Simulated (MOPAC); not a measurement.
# C5H6O2 (furfuryl alcohol): MNDO

What is the adiabatic ionisation energy of C5H6O2 (furfuryl alcohol) at MNDO? 

The results are computed with MOPAC 23.2.5.

3 further runs of the same task are left out: 3 set aside as unsound or not needed.

**What was measured.**

From CRC Handbook of Chemistry and Physics, for the gas at 298.15 K: heat of formation -50.6 kcal/mol.

The results are compared with them further down.

## (1) The structure to begin with

C5H6O2 has 13 atoms, charge 0, and is taken as a singlet. As SMILES, `OCc1ccco1`. All atoms were displaced at random from a relaxed shape. The run starts from this shape.

Bond lengths: O1–C2 1.411 Å, C2–C3 1.507 Å, C3–C4 1.345 Å, C4–C5 1.424 Å, C5–C6 1.372 Å, C3–O7 1.354 Å, C6–O7 1.343 Å, O1–H8 0.983 Å, C2–H9 1.066 Å, C2–H10 1.105 Å, C4–H11 1.054 Å, C5–H12 1.057 Å, C6–H13 1.074 Å. Some angles: O1–C2–C3 112.4°, C2–C3–C4 130.8°, C2–C3–O7 118.0°, C4–C3–O7 111.2°, C3–C4–C5 106.4°, C4–C5–C6 104.9°, C5–C6–O7 111.2°, C3–O7–C6 106.2°, O1–C2–H9 111.7°, O1–C2–H10 103.6°.

## (2) A structure relaxation at MNDO

File calc.mop:

```
DISP PRECISE CYCLES=300 EF GRADIENTS GNORM=0.05 MNDO THREADS=1 AUX(PRECISION=6)
C5H6O2 charge 0

O     -2.250728 +1     1.167339 +1    -0.125935 +1
C     -0.975477 +1     1.256876 +1    -0.723527 +1
C      0.002692 +1     0.270521 +1    -0.138196 +1
C      0.111880 +1    -1.059923 +1    -0.301477 +1
C      1.209176 +1    -1.476435 +1     0.505157 +1
C      1.673523 +1    -0.325313 +1     1.089174 +1
O      0.943658 +1     0.738132 +1     0.715436 +1
H     -2.559789 +1     0.239315 +1    -0.224608 +1
H     -1.027723 +1     1.145602 +1    -1.782677 +1
H     -0.654755 +1     2.289813 +1    -0.497484 +1
H     -0.481966 +1    -1.664371 +1    -0.927807 +1
H      1.573777 +1    -2.460215 +1     0.633398 +1
H      2.477352 +1    -0.154075 +1     1.780903 +1
```

On the command line:

```sh
$ mopac calc.mop
```

calc.out:

```text
MOPAC v23.2.5
MNDO CALCULATION RESULTS
[...]
 *  GNORM      - EXIT WHEN GRADIENT NORM DROPS BELOW 0.050
[...]
           Empirical Formula: C5 H6 O2  =    13 atoms
      MOLECULAR POINT GROUP   :   C1
[...]
 CYCLE:     1 TIME:   0.004 TIME LEFT:  2.00D  GRAD.:   158.219 HEAT: -53.94291
[...]
 CYCLE:    83 TIME:   0.004 TIME LEFT:  2.00D  GRAD.:     0.042 HEAT: -62.39348
[...]
     SCF FIELD WAS ACHIEVED
[...]
                              SUM =        -62.39348 KCAL/MOL = FINAL HEAT OF FORMATION
          TOTAL ENERGY            =      -1368.15738 EV
          ELECTRONIC ENERGY       =      -5003.65817 EV
          CORE-CORE REPULSION     =       3635.50079 EV
          COSMO AREA              =        132.14 SQUARE ANGSTROMS
          COSMO VOLUME            =        119.68 CUBIC ANGSTROMS
          GRADIENT NORM           =          0.04234          =       0.01174 PER ATOM
          IONIZATION POTENTIAL    =          9.255993 EV
          HOMO LUMO ENERGIES (EV) =         -9.256  0.393
          NO. OF FILLED LEVELS    =         19
          MOLECULAR WEIGHT        =         98.1012         POINT GROUP:  C1
[...]
                             CARTESIAN COORDINATES
   1    O       -2.038735393     1.594562755     0.055935814
   2    C       -1.093695680     1.089389994    -0.834755373
   3    C       -0.068487028     0.173421186    -0.199741702
   4    C        0.361766292    -1.114038869    -0.526973473
   5    C        1.395274925    -1.447664829     0.419206346
   6    C        1.517495535    -0.340352043     1.251977959
   7    O        0.639131029     0.633185183     0.879164251
   8    H       -2.564904834     0.909628306     0.444440629
   9    H       -1.587080145     0.527550821    -1.673793725
  10    H       -0.577252461     1.970733480    -1.297560684
  11    H        0.001197619    -1.743924275    -1.325796806
  12    H        1.954197754    -2.368985552     0.465065849
  13    H        2.156794648    -0.130172659     2.101985678
[...]
              NET ATOMIC CHARGES AND DIPOLE CONTRIBUTIONS
  ATOM NO.   TYPE          CHARGE      No. of ELECS.   s-Pop       p-Pop
    1          O          -0.315358        6.3154     1.81865     4.49671
    2          C           0.239435        3.7606     1.19810     2.56247
    3          C          -0.097634        4.0976     1.24068     2.85695
    4          C          -0.097747        4.0977     1.21420     2.88355
    5          C          -0.141696        4.1417     1.21467     2.92703
    6          C           0.002008        3.9980     1.23731     2.76068
    7          O          -0.102280        6.1023     1.81348     4.28880
    8          H           0.182850        0.8171     0.81715
    9          H          -0.009796        1.0098     1.00980
   10          H           0.037548        0.9625     0.96245
   11          H           0.089938        0.9101     0.91006
   12          H           0.092716        0.9073     0.90728
[...]
 DIPOLE           X         Y         Z       TOTAL
 POINT-CHG.     0.276    -0.804    -0.328     0.911
 HYBRID         0.063    -1.087    -0.015     1.089
 SUM            0.339    -1.891    -0.343     1.951
[...]
 * JOB ENDED NORMALLY *
[...]
```

It took 0.36 s on 1 thread of Arm Neoverse N1, shared host.

The path in brief:

| step | energy from the first frame kept (eV) | largest force (eV/Å) |
| --- | --- | --- |
| 0 | 0.0000 | 3.2096 |
| 4 | -0.3159 | 0.5925 |
| 8 | -0.3280 | 0.3213 |
| 12 | -0.3328 | 0.1707 |
| 16 | -0.3360 | 0.1497 |
| 20 | -0.3414 | 0.1711 |
| 24 | -0.3445 | 0.0477 |
| 28 | -0.3455 | 0.0323 |
| 32 | -0.3461 | 0.0334 |
| 36 | -0.3490 | 0.0729 |
| 40 | -0.3547 | 0.0810 |
| 44 | -0.3589 | 0.1046 |
| 48 | -0.3627 | 0.1374 |
| 52 | -0.3645 | 0.0861 |
| 56 | -0.3658 | 0.0746 |
| 60 | -0.3662 | 0.0163 |
| 64 | -0.3663 | 0.0113 |
| 68 | -0.3664 | 0.0174 |
| 72 | -0.3664 | 0.0085 |
| 76 | -0.3664 | 0.0015 |
| 80 | -0.3665 | 0.0014 |
| 82 | -0.3665 | 0.0011 |

After the run. Bond lengths: O1–C2 1.393 Å, C2–C3 1.514 Å, C3–C4 1.396 Å, C4–C5 1.440 Å, C5–C6 1.391 Å, C3–O7 1.370 Å, C6–O7 1.363 Å, O1–H8 0.947 Å, C2–H9 1.124 Å, C2–H10 1.121 Å, C4–H11 1.079 Å, C5–H12 1.079 Å, C6–H13 1.084 Å. Some angles: O1–C2–C3 114.2°, C2–C3–C4 131.9°, C2–C3–O7 118.5°, C4–C3–O7 109.6°, C3–C4–C5 106.3°, C4–C5–C6 105.8°, C5–C6–O7 110.4°, C3–O7–C6 108.0°, O1–C2–H9 111.1°, O1–C2–H10 106.9°.

## (3) The doublet cation: a geometry optimisation at MNDO

File run.mop:

```
GNORM=0.05 CYCLES=300 DISP CHARGE=1 MNDO AUX(PRECISION=6) THREADS=1


O     -2.038735 1     1.594563 1     0.055936 1
C     -1.093696 1     1.089390 1    -0.834755 1
C     -0.068487 1     0.173421 1    -0.199742 1
C      0.361766 1    -1.114039 1    -0.526973 1
C      1.395275 1    -1.447665 1     0.419206 1
C      1.517496 1    -0.340352 1     1.251978 1
O      0.639131 1     0.633185 1     0.879164 1
H     -2.564905 1     0.909628 1     0.444441 1
H     -1.587080 1     0.527551 1    -1.673794 1
H     -0.577252 1     1.970733 1    -1.297561 1
H      0.001198 1    -1.743924 1    -1.325797 1
H      1.954198 1    -2.368986 1     0.465066 1
H      2.156795 1    -0.130173 1     2.101986 1
```

On the command line:

```sh
$ mopac run.mop
```

run.out, cut to the lines that bear on the results:

```text
MOPAC v23.2.5
MNDO CALCULATION RESULTS
[...]
 *  GNORM      - EXIT WHEN GRADIENT NORM DROPS BELOW 0.050
[...]
           Empirical Formula: C5 H6 O2  =    13 atoms
      MOLECULAR POINT GROUP   :   C1
[...]
 CYCLE:     1 TIME:   0.016 TIME LEFT:  2.00D  GRAD.:   150.322 HEAT:  141.4975
[...]
 CYCLE:   115 TIME:   0.008 TIME LEFT:  2.00D  GRAD.:     0.098 HEAT:  132.7766
[...]
     SCF FIELD WAS ACHIEVED
[...]
                              SUM =        132.77662 KCAL/MOL = FINAL HEAT OF FORMATION
          TOTAL ENERGY            =      -1359.69400 EV
          ELECTRONIC ENERGY       =      -4982.65399 EV
          CORE-CORE REPULSION     =       3622.95999 EV
          COSMO AREA              =        132.21 SQUARE ANGSTROMS
          COSMO VOLUME            =        119.50 CUBIC ANGSTROMS
          GRADIENT NORM           =          0.09792          =       0.02716 PER ATOM
          IONIZATION POTENTIAL    =         15.475696 EV
          ALPHA SOMO LUMO (EV)    =        -15.476 -6.597
          BETA  SOMO LUMO (EV)    =        -15.852 -7.768
          NO. OF ALPHA ELECTRONS  =         19
          NO. OF BETA  ELECTRONS  =         18
          MOLECULAR WEIGHT        =         98.1012         POINT GROUP:  Cs
[...]
                             CARTESIAN COORDINATES
[...]
              NET ATOMIC CHARGES AND DIPOLE CONTRIBUTIONS
  ATOM NO.   TYPE          CHARGE      No. of ELECS.   s-Pop       p-Pop
    1          O          -0.307867        6.3079     1.81416     4.49370
    2          C           0.207834        3.7922     1.20619     2.58598
    3          C           0.197710        3.8023     1.28857     2.51372
    4          C          -0.027773        4.0278     1.23898     2.78879
    5          C          -0.054319        4.0543     1.23495     2.81937
    6          C           0.208469        3.7915     1.28459     2.50694
    7          O          -0.066014        6.0660     1.81403     4.25199
    8          H           0.231570        0.7684     0.76843
    9          H           0.051477        0.9485     0.94852
   10          H           0.051116        0.9489     0.94888
   11          H           0.156592        0.8434     0.84341
   12          H           0.160338        0.8397     0.83966
[...]
                    (S**2)  =    0.796857
[...]
 * JOB ENDED NORMALLY *
[...]
```

Run time: 0.64 s. Hardware: 1 thread of Arm Neoverse N1, shared host.

Step by step:

| step | energy from the first frame kept (eV) | largest force (eV/Å) |
| --- | --- | --- |
| 0 | 0.0000 | 3.5878 |
| 5 | -0.2466 | 0.3174 |
| 10 | -0.2644 | 0.3068 |
| 15 | -0.2939 | 0.9815 |
| 20 | -0.3128 | 0.1974 |
| 25 | -0.3201 | 0.2468 |
| 30 | -0.3300 | 0.3916 |
| 35 | -0.3354 | 0.4668 |
| 40 | -0.3441 | 0.2989 |
| 45 | -0.3508 | 0.3932 |
| 50 | -0.3641 | 0.5340 |
| 55 | -0.3719 | 0.0506 |
| 60 | -0.3742 | 0.0407 |
| 65 | -0.3755 | 0.0360 |
| 70 | -0.3757 | 0.0267 |
| 75 | -0.3757 | 0.0178 |
| 80 | -0.3761 | 0.0502 |
| 85 | -0.3767 | 0.1087 |
| 90 | -0.3775 | 0.0128 |
| 95 | -0.3780 | 0.0207 |
| 100 | -0.3782 | 0.0100 |
| 105 | -0.3780 | 0.0396 |
| 110 | -0.3782 | 0.0044 |
| 114 | -0.3782 | 0.0025 |

After the run. Bond lengths: O1–C2 1.386 Å, C2–C3 1.518 Å, C3–C4 1.468 Å, C4–C5 1.392 Å, C5–C6 1.451 Å, C3–O7 1.356 Å, C6–O7 1.361 Å, O1–H8 0.949 Å, C2–H9 1.125 Å, C2–H10 1.125 Å, C4–H11 1.084 Å, C5–H12 1.084 Å, C6–H13 1.091 Å. Some angles: O1–C2–C3 109.9°, C2–C3–C4 129.8°, C2–C3–O7 121.7°, C4–C3–O7 108.5°, C3–C4–C5 106.5°, C4–C5–C6 106.3°, C5–C6–O7 109.3°, C3–O7–C6 109.4°, O1–C2–H9 112.7°, O1–C2–H10 112.6°.

## (4) Summary of results

Level: MNDO.

| quantity | value |
| --- | --- |
| run 1, MNDO: total energy at the end | -50.27886 Eh |
| run 1, MNDO: dipole moment | 1.95 D |
| run 1, MNDO: HOMO energy | -9.26 eV |
| run 1, MNDO: LUMO energy | 0.39 eV |
| run 1, MNDO: HOMO–LUMO gap | 9.65 eV |
| run 1, MNDO: heat of formation | -62.4 kcal/mol |
| doublet cation: total energy at the end | -49.96783 Eh |
| doublet cation: HOMO energy (over α and β) | -15.48 eV |
| doublet cation: LUMO energy (over α and β) | -7.77 eV |
| doublet cation: heat of formation | 132.8 kcal/mol |
| doublet cation: ⟨S²⟩ | 0.797 |
| adiabatic ionisation energy (to the doublet cation, no zero-point term) | 8.463 eV |

What this shows: The adiabatic ionisation energy (to the doublet cation, no zero-point term) is 8.46 eV (195 kcal/mol). The optimisation (run 1, MNDO) took 82 steps and changed the energy by -0.366 eV. The measured heat of formation at 298 K is -50.6 kcal/mol (CRC Handbook of Chemistry and Physics); the method is off by -11.8 kcal/mol. The optimisation (doublet cation) took 114 steps and changed the energy by -0.378 eV.
